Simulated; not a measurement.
# CClF3: one candidate structure

Aim: relax CClF3 from this start, structure listed in a database for this formula (Cmc2_1, No. 36), and see where it ends.

Computed with an electronic-structure code (DFT PBE, scalar-relativistic, plane waves, PAW, unless a step's input says otherwise).

## 1. The starting structure

The structure is orthorhombic, space group Cmc2_1 (No. 36). The conventional cell has a = 7.172 Å, b = 9.553 Å, c = 4.679 Å, α = 90.00°, β = 90.00°, γ = 90.00°. C (site symmetry m) has 3 F at 1.34 Å and 1 Cl at 1.74 Å in its first shell of neighbours. Around Cl (site symmetry m) lie 1 C at 1.74 Å. F (site symmetry m) has 1 C at 1.34 Å in its first shell of neighbours. Around F (site symmetry 1) lie 1 C at 1.34 Å.

Structure file:

```
C Cl F
1.0
     3.58601   -4.77626    0.00000
     3.58601    4.77626    0.00000
     0.00000    0.00000    4.67919
C Cl F
2 2 6
Direct
  0.31037 0.68963 0.99864
  0.68963 0.31037 0.49864
  0.13393 0.86607 0.90374
  0.86607 0.13393 0.40374
  0.32542 0.67458 0.28371
  0.67458 0.32542 0.78371
  0.52654 0.77641 0.89420
  0.47346 0.22359 0.39420
  0.22359 0.47346 0.89420
  0.77641 0.52654 0.39420
```

## 2. Quick check of gap, pressure and forces

input.yaml reads:

```yaml
crystal:
  lattice:
    - [3.58600805, -4.77626321, 0.0]
    - [3.58600805, 4.77626321, 0.0]
    - [0.0, 0.0, 4.67918979]
  atoms:
    - { symbol: C, position: [0.31036612, 0.68963388, 0.99864461] }
    - { symbol: C, position: [0.68963388, 0.31036612, 0.49864461] }
    - { symbol: Cl, position: [0.13393378, 0.86606622, 0.90374359] }
    - { symbol: Cl, position: [0.86606622, 0.13393378, 0.40374359] }
    - { symbol: F, position: [0.3254188, 0.6745812, 0.28370985] }
    - { symbol: F, position: [0.6745812, 0.3254188, 0.78370985] }
    - { symbol: F, position: [0.5265447, 0.77641498, 0.89420098] }
    - { symbol: F, position: [0.4734553, 0.22358502, 0.39420098] }
    - { symbol: F, position: [0.22358502, 0.4734553, 0.89420098] }
    - { symbol: F, position: [0.77641498, 0.5265447, 0.39420098] }
basis:
  ecutwfc: 420
kpoints:
  mp_grid: { grid: [4, 4, 4] }
hamiltonian:
  xc: pbe
scf:
  occupations: { method: gaussian, width: 0.1 }
  lower_state_search: "off"
output:
  forces: true
  stress: true
  eigenvalues: true
```

Run with:

```sh
$ dft run input.yaml --threads 1 --pin off --max-ram 2560MiB --backend cpu --events-out ev --progress --plain --runs-dir out
```

Log, cut to the lines that bear on the results:

```text
[...]
SCF converged after 7 iterations
Free energy (F): -7508.609409 eV
[...]
E sigma→0 (E₀):  -7508.609409 eV
Fermi energy:    2.593096 eV
[...]
--- Forces (eV/Å), atoms counted from 1 ---
  atom   1  C      0.00000000    -0.46289280     0.12457401
  atom   2  C      0.00000000     0.46289280     0.12457401
  atom   3  Cl     0.00000000     0.39959056    -0.09199790
  atom   4  Cl     0.00000000    -0.39959056    -0.09199790
  atom   5  F      0.00000000     0.04510349     0.01875067
  atom   6  F      0.00000000    -0.04510349     0.01875067
  atom   7  F      0.04607071     0.00653529    -0.02566174
  atom   8  F     -0.04607071    -0.00653529    -0.02566174
[...]
--- Stress (GPa, compression-positive) ---
        1.677039       0.000000      -0.000000
        0.000000       2.738054       0.000000
       -0.000000       0.000000       1.745911
  P = ⅓ Tr σ = 2.0537 GPa (20.537 kbar)
--- Band table (eV; the first three rows and the last of 21) ---
[...]
```

Run time: 13 s. Hardware: 1 thread of Arm Neoverse V1, shared host; peak memory 0.37 GiB.

The probe gives pressure 2.1 GPa, largest force 0.48 eV/Å, gap on this mesh 6.71 eV. Stress or forces are large, so a loose relaxation on a coarse mesh comes first.

[end of part 1 of 4]
